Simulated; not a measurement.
# ZnSe with one H guest: a line through an energy map, part 2 of 3

One line of a two-coordinate grid on ZnSe with one H guest (9 atoms in the cell, cell charge +1): place of H9 along a1 is varied, at place of H9 along a2 = 0.000.

DFT LDA, scalar-relativistic, plane waves, PAW. Earlier steps stand in the parts before.

### Step 5. Changed: xc pbe, ecutwfc left out

input.yaml reads:

```yaml
crystal:
  lattice:
    - [-3.9820046754, -3.9820046754, 0.0]
    - [-3.9820046754, 3.9820046754, 0.0]
    - [3.9820046754, 0.0, -5.2585263399]
  atoms:
    - { symbol: Zn, position: [1.0, 1.0, 1.0] }
    - { symbol: Zn, position: [0.5, 0.5, 1.0] }
    - { symbol: Zn, position: [1.0, 0.5, 1.0] }
    - { symbol: Zn, position: [0.5, 1.0, 1.0] }
    - { symbol: Se, position: [0.1101682683, 0.6101682683, 0.7203365366] }
    - { symbol: Se, position: [0.6101682683, 0.1101682683, 0.7203365366] }
    - { symbol: Se, position: [0.8898317317, 0.8898317317, 0.2796634634] }
    - { symbol: Se, position: [0.3898317317, 0.3898317317, 0.2796634634] }
    - { symbol: H, position: [0.8749792674, 0.3749792674, 0.5755407626] }
total_charge: 1
kpoints:
  mp_grid: { grid: [6, 6, 6] }
hamiltonian:
  xc: pbe
  pseudopotentials: { kind: paw, paw: { folder: soft_1 } }
scf:
  occupations: { method: gaussian, width: 0.05 }
output:
  forces: true
  eigenvalues: true
  stress: true
```

Command:

```console
dft run input.yaml --threads 4 --pin off --max-ram 8192MiB --backend cpu --events-out ev --progress --plain --runs-dir out
```

The program printed:

```text
Warning: RAYON_NUM_THREADS=4 ignored (pool sized by the plan → 4); use --threads N
Engine: dft, aarch64-unknown-linux-gnu
Pseudopotentials: kind: paw
Pseudopotential: Zn, paw, valence charge 12, recommended cutoff 420 eV (normal), <dir>
Pseudopotential: Se, paw, valence charge 16, recommended cutoff 420 eV (normal), <dir>
Pseudopotential: H, paw, valence charge 1, recommended cutoff 420 eV (normal), <dir>
Functional definition: PBE
  parameter kappa = 0.804
  parameter beta = 0.06672455060314922
  exchange = pbe_x(kappa = kappa, mu = beta*pi^2/3)
  correlation = pbe_c(beta = beta)
Crystal: 9 atoms, lattice volume = 166.762 Å³
Basis set: ecut = 420 eV, 3273 PW (Γ), exchange–correlation on 80×80×90 points (8 copies of the dense FFT grid, shifted against one another)
Bands: 68, of which v1, the nominal top of the filled ones, is band 56 counted from 1 (55 counted from 0)
Symmetry: 2 space group operations
Space group: Cm (ITA 8), of the structure as read, at distance tolerance 5.5e-5 Å
k-points: 68 of 216 (time reversal used)
Non-local potential: Zn, projectors of the file, l = 0: 2, l = 1: 2, l = 2: 3, l = 3: 1
Non-local potential: Se, projectors of the file, l = 0: 2, l = 1: 2, l = 2: 3, l = 3: 1
Non-local potential: H, projectors of the file, l = 0: 2, l = 1: 1
PAW form: soft (Blöchl's): semilocal exchange-correlation on the pseudo side does not see the compensation charge
PAW one-centre angular grid: Zn, 590 points (default); XC on 64 Gauss nodes
PAW one-centre angular grid: Se, 590 points (default); XC on 64 Gauss nodes
PAW one-centre angular grid: H, 110 points (default); XC on 64 Gauss nodes
Initial density: superposition of atomic densities (chi_scale 0.1, normalization cell, long waves kept (reshape's long-wave potential 0.08 eV rms))
Initial wavefunctions: pseudopotential atomic-orbital guess
Functional: x = pbe(κ = 0.804, μ = 0.2195149727645171), c = pbe(β = 0.06672455060314922)
SCF iter   1: F=—  HF=-35183.594204 eV  |F-HF|=—  |Δ(HF+E_count)|=         —  Δρ=9.79e-2  dr2=1.44e1  ethr=3.10e-3  ⟨swp⟩=6.2  Hψ=19401  notcnv=0  defer=46
preconditioner: auto → Resta (q_TF=auto, 2.553 Å⁻¹)  ε∞=4.7  [insulator: Δε(μ)=0.864 eV  Ē_g=12.761 eV  σ=0.050 eV  W_gap=1.00  n_scr=44 (ndim 8)  ℏωp=24.4 eV  f_vac=0.026  D(μ)=0.00/eV (n_scr^D=0)  ε∞_Penn≈4.7]
SCF iter   2: F=—  HF=-35179.919060 eV  |F-HF|=—  |Δ(HF+E_count)|=    3.68e0  Δρ=1.79e-2  dr2=1.15e0  ethr=3.10e-3  ⟨swp⟩=3.0  Hψ=8376  notcnv=0  defer=402
SCF iter   3: F=—  HF=-35179.412662 eV  |F-HF|=—  |Δ(HF+E_count)|=   5.06e-1  Δρ=1.47e-2  dr2=5.27e-1  ethr=1.03e-3  ⟨swp⟩=2.1  Hψ=6859  notcnv=0  defer=198
automatic band count: iteration 3 solves 65 bands in place of 68: the levels show a gap, and the empty bands left out lie too high to hold charge; the band table lists the bands solved (type scf.n_extra_bands for more)
SCF iter   4: F=—  HF=-35179.363034 eV  |F-HF|=—  |Δ(HF+E_count)|=   4.96e-2  Δρ=8.40e-3  dr2=7.43e-2  ethr=4.70e-4  ⟨swp⟩=3.0  Hψ=8061  notcnv=0  defer=226
SCF iter   5: F=—  HF=-35179.388296 eV  |F-HF|=—  |Δ(HF+E_count)|=   2.53e-2  Δρ=2.62e-3  dr2=8.11e-3  ethr=6.63e-5  ⟨swp⟩=2.0  Hψ=6799  notcnv=0  defer=226
SCF iter   6: F=—  HF=-35179.387748 eV  |F-HF|=—  |Δ(HF+E_count)|=   5.48e-4  Δρ=1.27e-3  dr2=1.84e-3  ethr=7.24e-6  ⟨swp⟩=2.0  Hψ=8002  notcnv=0  defer=226
SCF iter   7: F=—  HF=-35179.387980 eV  |F-HF|=—  |Δ(HF+E_count)|=   2.32e-4  Δρ=5.84e-4  dr2=4.03e-4  ethr=1.65e-6  ⟨swp⟩=2.0  Hψ=6369  notcnv=0  defer=226
SCF iter   8: F=—  HF=-35179.388216 eV  |F-HF|=—  |Δ(HF+E_count)|=   2.35e-4  Δρ=1.88e-4  dr2=4.57e-5  ethr=3.60e-7  ⟨swp⟩=2.0  Hψ=6428  notcnv=0  defer=226
SCF iter   9: F=—  HF=-35179.388289 eV  |F-HF|=—  |Δ(HF+E_count)|=   7.30e-5  Δρ=5.70e-5  dr2=4.61e-6  ethr=4.08e-8  ⟨swp⟩=2.0  Hψ=8210  notcnv=0  defer=226
SCF iter  10: F=—  HF=-35179.388300 eV  |F-HF|=—  |Δ(HF+E_count)|=   1.13e-5  Δρ=1.10e-5  dr2=2.22e-7  ethr=4.11e-9  ⟨swp⟩=2.0  Hψ=6655  notcnv=0  defer=226
SCF iter  11: F=-35179.388300 eV  HF=-35179.388300 eV  |F-HF|=1.34e-8  |Δ(HF+E_count)|=   4.48e-7  Δρ=4.72e-6  dr2=3.71e-8  ethr=8.93e-11  ⟨swp⟩=11.8  Hψ=20908  notcnv=0
SCF 1 converged in 11 iterations: F = -35179.388300 eV  dr2 = 3.71e-8
SCF converged after 11 iterations
Free energy (F): -35179.388300 eV
Harris-Foulkes:  -35179.388300 eV  (|F-HF|=1.34e-8)
Internal energy: -35179.388300 eV  (E = F + TS)
E sigma→0 (E₀):  -35179.388300 eV
Fermi energy:    8.460961 eV
--- Per-component energies (eV) ---
  E_band       = -1449.756464
  E_kinetic    = 1038.459479
  E_local      = -19029.799192  (includes V_loc(G=0)·N_el)
  E_nonlocal   = 1861.586120
  E_hartree    = 8840.110058
  E_xc         = -656.243542
  E_vxc        = -568.453158  (∫ρ·V_xc dr)
  E_paw        = -16110.718844  (= ΣΔE_a)
  E_vpaw       = -2431.758436  (= ΣTr[D̂ρ^β])
  E_aug_tail   = -0.003271  (compensation charges beyond the density's cutoff)
  E_ewald      = -11122.779108
  E_smearing   = -0.000000  (= −TS)
  E_closure    = 0.000000  (closes the sum)
  E_deformation_potential = 13.544393  (in the stress; not in F)
  Σ components = -35179.388300   (vs F -35179.388300, Δ=0.00e0)
--- Forces (eV/Å), atoms counted from 1 ---
  atom   1  Zn     0.07305805     0.32729124    -0.18259778
  atom   2  Zn     0.07305805    -0.32729124    -0.18259778
  atom   3  Zn     0.43989047     0.00000000    -0.64425245
  atom   4  Zn    -1.08333249     0.00000000    -0.78063318
  atom   5  Se    -0.16434838     0.00000000     1.10797621
  atom   6  Se     0.19712604     0.00000000     0.64272344
  atom   7  Se     0.18217427     0.12306357    -0.16675586
  atom   8  Se     0.18217427    -0.12306357    -0.16675586
  atom   9  H      0.10023222     0.00000000     0.37290477
  max |Σ_I F_I| component: 3.25e-5 eV/Å
--- Stress (GPa, compression-positive) ---
        8.679071       0.000000      -0.019418
        0.000000       7.789560       0.000000
       -0.019417       0.000000       7.517959
  P = ⅓ Tr σ = 7.9955 GPa (79.955 kbar)
--- Band table (eV; the first three rows and the last of 68) ---
  k-point 0: bands = ["-40.1213", "-40.0741", "-40.0609", "-39.9670", "-39.9668", "-39.1296", "-39.1296", "-39.1226", "-39.1224", "-39.1139", "-39.1137", "-39.0926", "-39.0924", "-39.0878", "-39.0877", "-39.0037", "-39.0014", "-38.9944", "-38.9869", "-38.9843", "-6.5073", "-5.0998", "-4.4836", "-4.3420", "0.1284", "0.5669", "0.6684", "0.7486", "0.7507", "0.8263", "0.9010", "1.1000", "1.1286", "1.2119", "1.2512", "1.2743", "1.3428", "1.3532", "1.3784", "1.4059", "1.4559", "1.4759", "1.5357", "1.7756", "2.0254", "3.3647", "3.5599", "3.8454", "4.4694", "4.5738", "4.7965", "5.0998", "5.1482", "7.3942", "7.7630", "7.9129", "9.0090", "9.7990", "10.6689", "11.6420", "13.1007", "13.1266", "13.2223", "13.4803", "13.5550"]
  k-point 1: bands = ["-40.1213", "-40.0741", "-40.0609", "-39.9670", "-39.9668", "-39.1296", "-39.1296", "-39.1226", "-39.1224", "-39.1139", "-39.1137", "-39.0926", "-39.0924", "-39.0878", "-39.0877", "-39.0037", "-39.0014", "-38.9944", "-38.9869", "-38.9843", "-6.4596", "-5.1144", "-4.4868", "-4.4162", "0.1072", "0.5551", "0.6588", "0.7466", "0.7517", "0.8190", "0.8844", "1.0702", "1.1243", "1.2140", "1.2406", "1.2677", "1.3352", "1.3422", "1.3634", "1.4098", "1.4562", "1.4717", "1.5353", "1.7754", "2.1063", "3.3542", "3.3949", "4.0383", "4.7462", "4.7821", "4.9492", "5.2270", "5.2705", "6.9640", "7.4990", "7.7066", "9.2603", "10.0903", "10.8902", "11.3470", "12.2584", "12.3251", "12.6506", "13.1772", "13.4891"]
  k-point 2: bands = ["-40.1213", "-40.0741", "-40.0609", "-39.9670", "-39.9668", "-39.1296", "-39.1296", "-39.1226", "-39.1224", "-39.1139", "-39.1137", "-39.0926", "-39.0924", "-39.0878", "-39.0877", "-39.0037", "-39.0014", "-38.9944", "-38.9869", "-38.9843", "-6.3510", "-5.1556", "-4.5635", "-4.4932", "0.0641", "0.5303", "0.6507", "0.7431", "0.7512", "0.8045", "0.8417", "1.0398", "1.1074", "1.2165", "1.2186", "1.2494", "1.3196", "1.3250", "1.3396", "1.4149", "1.4577", "1.4662", "1.5349", "1.7750", "2.2330", "3.2048", "3.4742", "4.3335", "5.1152", "5.2356", "5.3091", "5.5525", "5.6172", "6.3205", "7.0566", "7.2692", "9.3335", "10.2290", "10.9748", "11.1052", "11.2247", "11.5367", "11.9484", "12.4920", "13.8490"]
  k-point 67: bands = ["-40.1213", "-40.0741", "-40.0609", "-39.9670", "-39.9668", "-39.1297", "-39.1295", "-39.1225", "-39.1224", "-39.1138", "-39.1138", "-39.0926", "-39.0925", "-39.0878", "-39.0878", "-39.0037", "-39.0014", "-38.9944", "-38.9869", "-38.9843", "-6.2131", "-4.8451", "-4.7810", "-4.7257", "0.2455", "0.8893", "0.9377", "0.9705", "0.9956", "1.0233", "1.0759", "1.1110", "1.1500", "1.1908", "1.2028", "1.2188", "1.2346", "1.2395", "1.2535", "1.2660", "1.2792", "1.3180", "1.3482", "1.3737", "1.7048", "2.2388", "2.7139", "3.2470", "4.4317", "5.5042", "6.4098", "6.5779", "6.8569", "7.0206", "7.1125", "7.2824", "9.1787", "10.4096", "11.6447", "11.7310", "11.9536", "13.4188", "13.6199", "13.6433", "13.8848"]
```

It took 38 s on 4 threads of Arm Neoverse N1, shared host; peak memory 0.88 GiB.

| run | ending | energy change | pressure (GPa) | gap (eV) | force (eV/Å) | cycles | time |
| --- | --- | --- | --- | --- | --- | --- | --- |
| step 4 | converged | - | 1.7 | 0.95 | 1.31 | 11 | 51 s |
| variant | converged | not comparable | 8.0 | 1.10 | 1.34 | 11 | 38 s |

After a change of functional the difference of the totals has no physical meaning; the pressure goes from 1.7 to 8.0 GPa, the gap on the mesh goes from 0.95 to 1.10 eV and the largest force goes from 1.31 to 1.34 eV/Å. At this fixed cell a higher pressure means that this functional prefers a larger volume than the reference.

(Part 2 of 3 ends here.)
